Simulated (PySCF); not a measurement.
# SrCl at other levels of theory, part 2 of 3

PySCF 2.14.0; each run moves one setting of the base script, with the edits that it forces. The steps go on from the part before.

## 4. Geometry optimisation

Edit 2 changes step after the SCF: gradient → optimize.

Contents of input.py:

```python
from pyscf import gto, dft
from pyscf.geomopt.geometric_solver import optimize

mol = gto.M(
    atom='Sr 0 0 0; Cl 0 0 2.367',
    basis='def2-svp',
    ecp={'Sr': 'def2-svp'},
    charge=0,
    spin=1,
    verbose=4,
)
mf = dft.UKS(mol, xc='wb97')
mf.kernel()
g = mf.nuc_grad_method()
g.grid_response = True
mol_eq = optimize(g.as_scanner(), maxsteps=30)
print('optimised geometry (angstrom)')
print(mol_eq.tostring('raw'))
print('orbital energies (hartree):', [e[max(0, n-3):n+3].round(4) for e, n in zip(mf.mo_energy, mol.nelec)])
```

The run is started by

```
$ OMP_NUM_THREADS=1 python input.py
```

The log of the run:

```text
[... 37 set-up lines left out, the same as in an earlier log ...]
XC functionals = wb97
    J.-D. Chai and M. Head-Gordon.,  J. Chem. Phys. 128, 084106 (2008)
[... 11 set-up lines left out, the same as in an earlier log ...]
init E= -479.173684085693
[... the frontier-level lines of each cycle are left out ...]

cycle= 1 E= -490.24424401233  delta_E= -11.1  |g|= 0.872  |ddm|= 4.58
cycle= 2 E= -490.642865291203  delta_E= -0.399  |g|= 0.475  |ddm|= 4.26
cycle= 3 E= -490.792988739483  delta_E= -0.15  |g|= 0.126  |ddm|= 0.904
cycle= 4 E= -490.802256588735  delta_E= -0.00927  |g|= 0.0185  |ddm|= 0.278
cycle= 5 E= -490.803127907661  delta_E= -0.000871  |g|= 0.00687  |ddm|= 0.158
cycle= 6 E= -490.803322973991  delta_E= -0.000195  |g|= 0.00326  |ddm|= 0.07
cycle= 7 E= -490.80338584467  delta_E= -6.29e-05  |g|= 0.00143  |ddm|= 0.0402
cycle= 8 E= -490.803405682637  delta_E= -1.98e-05  |g|= 0.000907  |ddm|= 0.0131
cycle= 9 E= -490.803416506494  delta_E= -1.08e-05  |g|= 0.000326  |ddm|= 0.0133
cycle= 10 E= -490.803417810179  delta_E= -1.3e-06  |g|= 7.81e-05  |ddm|= 0.00616
cycle= 11 E= -490.803417857674  delta_E= -4.75e-08  |g|= 1.49e-05  |ddm|= 0.00141
cycle= 12 E= -490.803417858324  delta_E= -6.51e-10  |g|= 4.85e-06  |ddm|= 0.000149
Extra cycle  E= -490.803417858373  delta_E= -4.88e-11  |g|= 2.34e-06  |ddm|= 1.74e-05
converged SCF energy = -490.803417858373  <S^2> = 0.75066178  2S+1 = 2.0006617
Create scanner for <class 'pyscf.grad.uks.Gradients'>
Create scanner for <class 'pyscf.dft.uks.UKS'>
input.py

Current date and time:

#|     Arguments passed to driver run_optimizer():      |#
logIni                    <dir>
maxiter                   30
----------------------------------------------------------
Custom engine selected.
Bonds will be generated from interatomic distances less than 1.20 times sum of covalent radii
6 internal coordinates being used (instead of 6 Cartesians)
Internal coordinate system (atoms numbered from 1):
Distance 1-2
Translation-X 1-2
Translation-Y 1-2
Translation-Z 1-2
Rotation-A 1-2
Rotation-B 1-2
Rotation-C 1-2
> ===== Optimization Info: ====
> Job type: Energy minimization
> Maximum number of optimization cycles: 30
> Initial / maximum trust radius (Angstrom): 0.100 / 0.300
> Convergence Criteria:
> Will converge when all 5 criteria are reached:
>  |Delta-E| < 1.00e-06
>  RMS-Grad  < 3.00e-04
>  Max-Grad  < 4.50e-04
>  RMS-Disp  < 1.20e-03
>  Max-Disp  < 1.80e-03
> === End Optimization Info ===

Geometry optimization cycle 1
Cartesian coordinates (Angstrom)
 Atom        New coordinates             dX        dY        dZ
  Sr   0.000000   0.000000   0.000000    0.000000  0.000000  0.000000
  Cl   0.000000   0.000000   2.367000    0.000000  0.000000  0.000000

WARN: Mole.unit (angstrom) is changed to Bohr

New geometry
   1 Sr     0.000000000000   0.000000000000   0.000000000000 AA    0.000000000000   0.000000000000   0.000000000000 Bohr
   2 Cl     0.000000000000   0.000000000000   2.367000000000 AA    0.000000000000   0.000000000000   4.472981736846 Bohr

******** <class 'pyscf.scf.hf.UKS_Scanner'> ********
method = UKS_Scanner
initial guess = minao
damping factor = 0
level_shift factor = 0
DIIS = <class 'pyscf.scf.diis.CDIIS'>
diis_start_cycle = 1
diis_space = 8
diis_damp = 0
SCF conv_tol = 1e-09
SCF conv_tol_grad = None
SCF max_cycles = 50
direct_scf = True
direct_scf_tol = 1e-13
number electrons alpha = 14  beta = 13
XC library pyscf.dft.libxc version 7.0.0
    S. Lehtola, C. Steigemann, M. J.T. Oliveira, and M. A.L. Marques.,  SoftwareX 7, 1–5 (2018)
XC functionals = wb97
    J.-D. Chai and M. Head-Gordon.,  J. Chem. Phys. 128, 084106 (2008)
radial grids:
    Treutler-Ahlrichs [JCP 102, 346 (1995); DOI:10.1063/1.469408] (M4) radial grids

becke partition: Becke, JCP 88, 2547 (1988); DOI:10.1063/1.454033
pruning grids: <function nwchem_prune>
grids dens level: 3
symmetrized grids: False
atomic radii adjust function: <function treutler_atomic_radii_adjust>
small_rho_cutoff = 0
Set gradient conv threshold to 3.16228e-05
tot grids = 40792
init E= -490.803417858373
cycle= 1 E= -490.803417858386  delta_E= -1.27e-11  |g|= 1.31e-06  |ddm|= 9.29e-06
Extra cycle  E= -490.80341785839  delta_E= -4.21e-12  |g|= 6.87e-07  |ddm|= 4.81e-06
converged SCF energy = -490.80341785839  <S^2> = 0.75066178  2S+1 = 2.0006617

******** <class 'pyscf.grad.rhf.Gradients_Scanner'> for <class 'pyscf.scf.hf.UKS_Scanner'> ********
unit = Eh/Bohr
grid_response = True
--------------- UKS_Scanner gradients ---------------
         x                y                z
0 Sr    -0.0000000000    -0.0000000000     0.0668345570
1 Cl     0.0000000000     0.0000000000    -0.0668345570
----------------------------------------------
cycle 1: E = -490.803417858  dE = -490.803  norm(grad) = 0.0945183
Step    0 : Gradient = 6.683e-02/6.683e-02 (rms/max) Energy = -490.8034178584
Hessian Eigenvalues: 5.00000e-02 5.00000e-02 5.00000e-02 ... 5.00000e-02 5.00000e-02 1.24656e-01

Geometry optimization cycle 2
Cartesian coordinates (Angstrom)
 Atom        New coordinates             dX        dY        dZ
  Sr   0.000000   0.000000  -0.100000    0.000000  0.000000 -0.100000
  Cl  -0.000000  -0.000000   2.467000   -0.000000 -0.000000  0.100000
New geometry
   1 Sr     0.000000000000   0.000000000000  -0.100000000004 AA    0.000000000000   0.000000000000  -0.188972612464 Bohr
   2 Cl    -0.000000000000  -0.000000000000   2.467000000002 AA   -0.000000000000  -0.000000000000   4.661954349307 Bohr

******** <class 'pyscf.scf.hf.UKS_Scanner'> ********
method = UKS_Scanner
initial guess = minao
damping factor = 0
level_shift factor = 0
DIIS = <class 'pyscf.scf.diis.CDIIS'>
diis_start_cycle = 1
diis_space = 8
diis_damp = 0
SCF conv_tol = 1e-09
SCF conv_tol_grad = None
SCF max_cycles = 50
direct_scf = True
direct_scf_tol = 1e-13
number electrons alpha = 14  beta = 13
XC library pyscf.dft.libxc version 7.0.0
    S. Lehtola, C. Steigemann, M. J.T. Oliveira, and M. A.L. Marques.,  SoftwareX 7, 1–5 (2018)
XC functionals = wb97
    J.-D. Chai and M. Head-Gordon.,  J. Chem. Phys. 128, 084106 (2008)
radial grids:
    Treutler-Ahlrichs [JCP 102, 346 (1995); DOI:10.1063/1.469408] (M4) radial grids

becke partition: Becke, JCP 88, 2547 (1988); DOI:10.1063/1.454033
pruning grids: <function nwchem_prune>
grids dens level: 3
symmetrized grids: False
atomic radii adjust function: <function treutler_atomic_radii_adjust>
small_rho_cutoff = 0
Set gradient conv threshold to 3.16228e-05
tot grids = 40792
init E= -490.79706381473
cycle= 1 E= -490.815618297323  delta_E= -0.0186  |g|= 0.0212  |ddm|= 0.15
cycle= 2 E= -490.816013197488  delta_E= -0.000395  |g|= 0.0118  |ddm|= 0.0742
cycle= 3 E= -490.816109669965  delta_E= -9.65e-05  |g|= 0.00268  |ddm|= 0.0181
cycle= 4 E= -490.816139357324  delta_E= -2.97e-05  |g|= 0.00146  |ddm|= 0.0139
cycle= 5 E= -490.816157783605  delta_E= -1.84e-05  |g|= 0.00084  |ddm|= 0.0127
cycle= 6 E= -490.816165095405  delta_E= -7.31e-06  |g|= 0.000435  |ddm|= 0.0083
cycle= 7 E= -490.81616773478  delta_E= -2.64e-06  |g|= 0.000118  |ddm|= 0.00744
cycle= 8 E= -490.816167857428  delta_E= -1.23e-07  |g|= 3.43e-05  |ddm|= 0.00186
cycle= 9 E= -490.816167865242  delta_E= -7.81e-09  |g|= 9.59e-06  |ddm|= 0.000599
cycle= 10 E= -490.816167865548  delta_E= -3.05e-10  |g|= 2.33e-06  |ddm|= 0.000115
Extra cycle  E= -490.81616786556  delta_E= -1.22e-11  |g|= 1.15e-06  |ddm|= 9.24e-06
converged SCF energy = -490.81616786556  <S^2> = 0.75068456  2S+1 = 2.0006844

******** <class 'pyscf.grad.rhf.Gradients_Scanner'> for <class 'pyscf.scf.hf.UKS_Scanner'> ********
unit = Eh/Bohr
grid_response = True
--------------- UKS_Scanner gradients ---------------
         x                y                z
0 Sr    -0.0000000000    -0.0000000000     0.0072611930
1 Cl     0.0000000000     0.0000000000    -0.0072611930
----------------------------------------------
cycle 2: E = -490.816167866  dE = -0.01275  norm(grad) = 0.0102689
Step    1 : Displace = 1.000e-01/1.000e-01 (rms/max) Trust = 1.000e-01 (=) Grad = 7.261e-03/7.261e-03 (rms/max) E (change) = -490.8161678656 (-1.275e-02) Quality = 0.779
Hessian Eigenvalues: 5.00000e-02 5.00000e-02 5.00000e-02 ... 5.00000e-02 5.00000e-02 1.57624e-01

Geometry optimization cycle 3
Cartesian coordinates (Angstrom)
 Atom        New coordinates             dX        dY        dZ
  Sr   0.000000   0.000000  -0.112189    0.000000  0.000000 -0.012189
  Cl  -0.000000  -0.000000   2.479189   -0.000000 -0.000000  0.012189
New geometry
   1 Sr     0.000000000000   0.000000000000  -0.112188657038 AA    0.000000000000   0.000000000000  -0.212005836085 Bohr
   2 Cl    -0.000000000000  -0.000000000000   2.479188657042 AA   -0.000000000000  -0.000000000000   4.684987572937 Bohr

******** <class 'pyscf.scf.hf.UKS_Scanner'> ********
method = UKS_Scanner
initial guess = minao
damping factor = 0
level_shift factor = 0
DIIS = <class 'pyscf.scf.diis.CDIIS'>
diis_start_cycle = 1
diis_space = 8
diis_damp = 0
SCF conv_tol = 1e-09
SCF conv_tol_grad = None
SCF max_cycles = 50
direct_scf = True
direct_scf_tol = 1e-13
number electrons alpha = 14  beta = 13
XC library pyscf.dft.libxc version 7.0.0
    S. Lehtola, C. Steigemann, M. J.T. Oliveira, and M. A.L. Marques.,  SoftwareX 7, 1–5 (2018)
XC functionals = wb97
    J.-D. Chai and M. Head-Gordon.,  J. Chem. Phys. 128, 084106 (2008)
radial grids:
    Treutler-Ahlrichs [JCP 102, 346 (1995); DOI:10.1063/1.469408] (M4) radial grids

becke partition: Becke, JCP 88, 2547 (1988); DOI:10.1063/1.454033
pruning grids: <function nwchem_prune>
grids dens level: 3
symmetrized grids: False
atomic radii adjust function: <function treutler_atomic_radii_adjust>
small_rho_cutoff = 0
Set gradient conv threshold to 3.16228e-05
tot grids = 40792
init E= -490.812496376311
cycle= 1 E= -490.816382022968  delta_E= -0.00389  |g|= 0.00288  |ddm|= 0.0163
cycle= 2 E= -490.816387854198  delta_E= -5.83e-06  |g|= 0.00165  |ddm|= 0.00801
cycle= 3 E= -490.816389420233  delta_E= -1.57e-06  |g|= 0.000286  |ddm|= 0.0022
cycle= 4 E= -490.816389723607  delta_E= -3.03e-07  |g|= 0.000151  |ddm|= 0.00136
cycle= 5 E= -490.816389893388  delta_E= -1.7e-07  |g|= 8.9e-05  |ddm|= 0.00115
cycle= 6 E= -490.816389963943  delta_E= -7.06e-08  |g|= 4.97e-05  |ddm|= 0.000745
cycle= 7 E= -490.81638999907  delta_E= -3.51e-08  |g|= 1.25e-05  |ddm|= 0.000848
cycle= 8 E= -490.816390000598  delta_E= -1.53e-09  |g|= 3.82e-06  |ddm|= 0.0002
cycle= 9 E= -490.816390000695  delta_E= -9.71e-11  |g|= 1.09e-06  |ddm|= 6.39e-05
Extra cycle  E= -490.816390000698  delta_E= -3.41e-12  |g|= 5.21e-07  |ddm|= 6.81e-06
converged SCF energy = -490.816390000698  <S^2> = 0.75068838  2S+1 = 2.0006883

******** <class 'pyscf.grad.rhf.Gradients_Scanner'> for <class 'pyscf.scf.hf.UKS_Scanner'> ********
unit = Eh/Bohr
grid_response = True
--------------- UKS_Scanner gradients ---------------
         x                y                z
0 Sr     0.0000000000    -0.0000000000     0.0024719877
1 Cl    -0.0000000000     0.0000000000    -0.0024719877
----------------------------------------------
cycle 3: E = -490.816390001  dE = -0.000222135  norm(grad) = 0.00349592
Step    2 : Displace = 1.219e-02/1.219e-02 (rms/max) Trust = 1.414e-01 (+) Grad = 2.472e-03/2.472e-03 (rms/max) E (change) = -490.8163900007 (-2.221e-04) Quality = 1.328
Hessian Eigenvalues: 5.00000e-02 5.00000e-02 5.00000e-02 ... 5.00000e-02 5.00000e-02 1.03963e-01

Geometry optimization cycle 4
Cartesian coordinates (Angstrom)
 Atom        New coordinates             dX        dY        dZ
  Sr  -0.000000   0.000000  -0.118480   -0.000000  0.000000 -0.006291
  Cl   0.000000  -0.000000   2.485480    0.000000 -0.000000  0.006291
New geometry
   1 Sr    -0.000000000000   0.000000000000  -0.118479932445 AA   -0.000000000000   0.000000000000  -0.223894623578 Bohr
   2 Cl     0.000000000000  -0.000000000000   2.485479932450 AA    0.000000000000  -0.000000000000   4.696876360434 Bohr

******** <class 'pyscf.scf.hf.UKS_Scanner'> ********
method = UKS_Scanner
initial guess = minao
damping factor = 0
level_shift factor = 0
DIIS = <class 'pyscf.scf.diis.CDIIS'>
diis_start_cycle = 1
diis_space = 8
diis_damp = 0
SCF conv_tol = 1e-09
SCF conv_tol_grad = None
SCF max_cycles = 50
direct_scf = True
direct_scf_tol = 1e-13
number electrons alpha = 14  beta = 13
XC library pyscf.dft.libxc version 7.0.0
    S. Lehtola, C. Steigemann, M. J.T. Oliveira, and M. A.L. Marques.,  SoftwareX 7, 1–5 (2018)
XC functionals = wb97
    J.-D. Chai and M. Head-Gordon.,  J. Chem. Phys. 128, 084106 (2008)
radial grids:
    Treutler-Ahlrichs [JCP 102, 346 (1995); DOI:10.1063/1.469408] (M4) radial grids

becke partition: Becke, JCP 88, 2547 (1988); DOI:10.1063/1.454033
pruning grids: <function nwchem_prune>
grids dens level: 3
symmetrized grids: False
atomic radii adjust function: <function treutler_atomic_radii_adjust>
small_rho_cutoff = 0
Set gradient conv threshold to 3.16228e-05
tot grids = 40792
init E= -490.814361621418
cycle= 1 E= -490.81641892799  delta_E= -0.00206  |g|= 0.00152  |ddm|= 0.0083
cycle= 2 E= -490.816420497667  delta_E= -1.57e-06  |g|= 0.00087  |ddm|= 0.00409
cycle= 3 E= -490.816420923052  delta_E= -4.25e-07  |g|= 0.000145  |ddm|= 0.00114
cycle= 4 E= -490.816420999012  delta_E= -7.6e-08  |g|= 7.62e-05  |ddm|= 0.000678
cycle= 5 E= -490.816421041075  delta_E= -4.21e-08  |g|= 4.46e-05  |ddm|= 0.00057
cycle= 6 E= -490.816421058483  delta_E= -1.74e-08  |g|= 2.51e-05  |ddm|= 0.000366
cycle= 7 E= -490.816421067411  delta_E= -8.93e-09  |g|= 6.34e-06  |ddm|= 0.000425
cycle= 8 E= -490.816421067813  delta_E= -4.02e-10  |g|= 1.96e-06  |ddm|= 0.000102
Extra cycle  E= -490.816421067828  delta_E= -1.44e-11  |g|= 1.12e-06  |ddm|= 1.53e-05
converged SCF energy = -490.816421067828  <S^2> = 0.75069051  2S+1 = 2.0006904

******** <class 'pyscf.grad.rhf.Gradients_Scanner'> for <class 'pyscf.scf.hf.UKS_Scanner'> ********
unit = Eh/Bohr
grid_response = True
--------------- UKS_Scanner gradients ---------------
         x                y                z
0 Sr     0.0000000000    -0.0000000000     0.0001484533
1 Cl    -0.0000000000     0.0000000000    -0.0001484533
----------------------------------------------
cycle 4: E = -490.816421068  dE = -3.10671e-05  norm(grad) = 0.000209945
Step    3 : Displace = 6.291e-03/6.291e-03 (rms/max) Trust = 2.000e-01 (+) Grad = 1.485e-04/1.485e-04 (rms/max) E (change) = -490.8164210678 (-3.107e-05) Quality = 1.057
Hessian Eigenvalues: 5.00000e-02 5.00000e-02 5.00000e-02 ... 5.00000e-02 5.00000e-02 9.77196e-02

Geometry optimization cycle 5
Cartesian coordinates (Angstrom)
 Atom        New coordinates             dX        dY        dZ
  Sr  -0.000000   0.000000  -0.118882   -0.000000  0.000000 -0.000402
  Cl   0.000000  -0.000000   2.485882    0.000000 -0.000000  0.000402
New geometry
   1 Sr    -0.000000000000   0.000000000000  -0.118881889265 AA   -0.000000000000   0.000000000000  -0.224654211883 Bohr
   2 Cl     0.000000000000  -0.000000000000   2.485881889273 AA    0.000000000000  -0.000000000000   4.697635948742 Bohr

******** <class 'pyscf.scf.hf.UKS_Scanner'> ********
method = UKS_Scanner
initial guess = minao
damping factor = 0
level_shift factor = 0
DIIS = <class 'pyscf.scf.diis.CDIIS'>
diis_start_cycle = 1
diis_space = 8
diis_damp = 0
SCF conv_tol = 1e-09
SCF conv_tol_grad = None
SCF max_cycles = 50
direct_scf = True
direct_scf_tol = 1e-13
number electrons alpha = 14  beta = 13
XC library pyscf.dft.libxc version 7.0.0
    S. Lehtola, C. Steigemann, M. J.T. Oliveira, and M. A.L. Marques.,  SoftwareX 7, 1–5 (2018)
XC functionals = wb97
    J.-D. Chai and M. Head-Gordon.,  J. Chem. Phys. 128, 084106 (2008)
radial grids:
    Treutler-Ahlrichs [JCP 102, 346 (1995); DOI:10.1063/1.469408] (M4) radial grids

becke partition: Becke, JCP 88, 2547 (1988); DOI:10.1063/1.454033
pruning grids: <function nwchem_prune>
grids dens level: 3
symmetrized grids: False
atomic radii adjust function: <function treutler_atomic_radii_adjust>
small_rho_cutoff = 0
Set gradient conv threshold to 3.16228e-05
tot grids = 40792
init E= -490.816287533868
cycle= 1 E= -490.81642118403  delta_E= -0.000134  |g|= 9.75e-05  |ddm|= 0.000525
cycle= 2 E= -490.816421190498  delta_E= -6.47e-09  |g|= 5.6e-05  |ddm|= 0.000259
cycle= 3 E= -490.816421192265  delta_E= -1.77e-09  |g|= 9.42e-06  |ddm|= 7.3e-05
cycle= 4 E= -490.816421192593  delta_E= -3.28e-10  |g|= 5.05e-06  |ddm|= 4.29e-05
Extra cycle  E= -490.816421192728  delta_E= -1.35e-10  |g|= 3.64e-06  |ddm|= 2.36e-05
converged SCF energy = -490.816421192728  <S^2> = 0.75069067  2S+1 = 2.0006906

******** <class 'pyscf.grad.rhf.Gradients_Scanner'> for <class 'pyscf.scf.hf.UKS_Scanner'> ********
unit = Eh/Bohr
grid_response = True
--------------- UKS_Scanner gradients ---------------
         x                y                z
0 Sr     0.0000000000    -0.0000000000     0.0000020089
1 Cl    -0.0000000000     0.0000000000    -0.0000020089
----------------------------------------------
cycle 5: E = -490.816421193  dE = -1.24901e-07  norm(grad) = 2.84095e-06
Step    4 : Displace = 4.020e-04/4.020e-04 (rms/max) Trust = 2.828e-01 (+) Grad = 2.009e-06/2.009e-06 (rms/max) E (change) = -490.8164211927 (-1.249e-07) Quality = 1.108
Hessian Eigenvalues: 5.00000e-02 5.00000e-02 5.00000e-02 ... 5.00000e-02 5.00000e-02 9.77196e-02
Converged! =D

    #| If this code has benefited your research, please support us by citing: |#
    #| Wang, L.-P.; Song, C.C. (2016) "Geometry optimization made simple with |#
    #| translation and rotation coordinates", J. Chem, Phys. 144, 214108.     |#
    #|                                     |#
optimised geometry (angstrom)
Sr         -0.00000000        0.00000000       -0.11888189
Cl          0.00000000       -0.00000000        2.48588189
orbital energies (hartree): [array([-0.4011, -0.4011, -0.1903,  0.0194,  0.0194,  0.0352]), array([-0.4073, -0.4013, -0.4013,  0.0532,  0.1114,  0.1114])]
```

Run time: 27 s. Hardware: 1 thread of Intel Xeon Platinum 8259CL at 2.50GHz, shared host.

This run: at the starting geometry E(SCF) = -490.803418 Eh (no change), 12 cycles, ⟨S²⟩ = 0.751, optimised bond 2.605 Å in 5 steps; the optimisation lowers the energy by 0.354 eV.

Along the way:

```
step  energy from step 1 (hartree)
   1                      0.000000
   2                     -0.012750
   3                     -0.012972
   4                     -0.013003
   5                     -0.013003
```

The bond:

```
   bond  before (Å)  after (Å)  change (Å)
Sr1–Cl2       2.367      2.605      +0.238
```

(Part 2 of 3 ends here.)
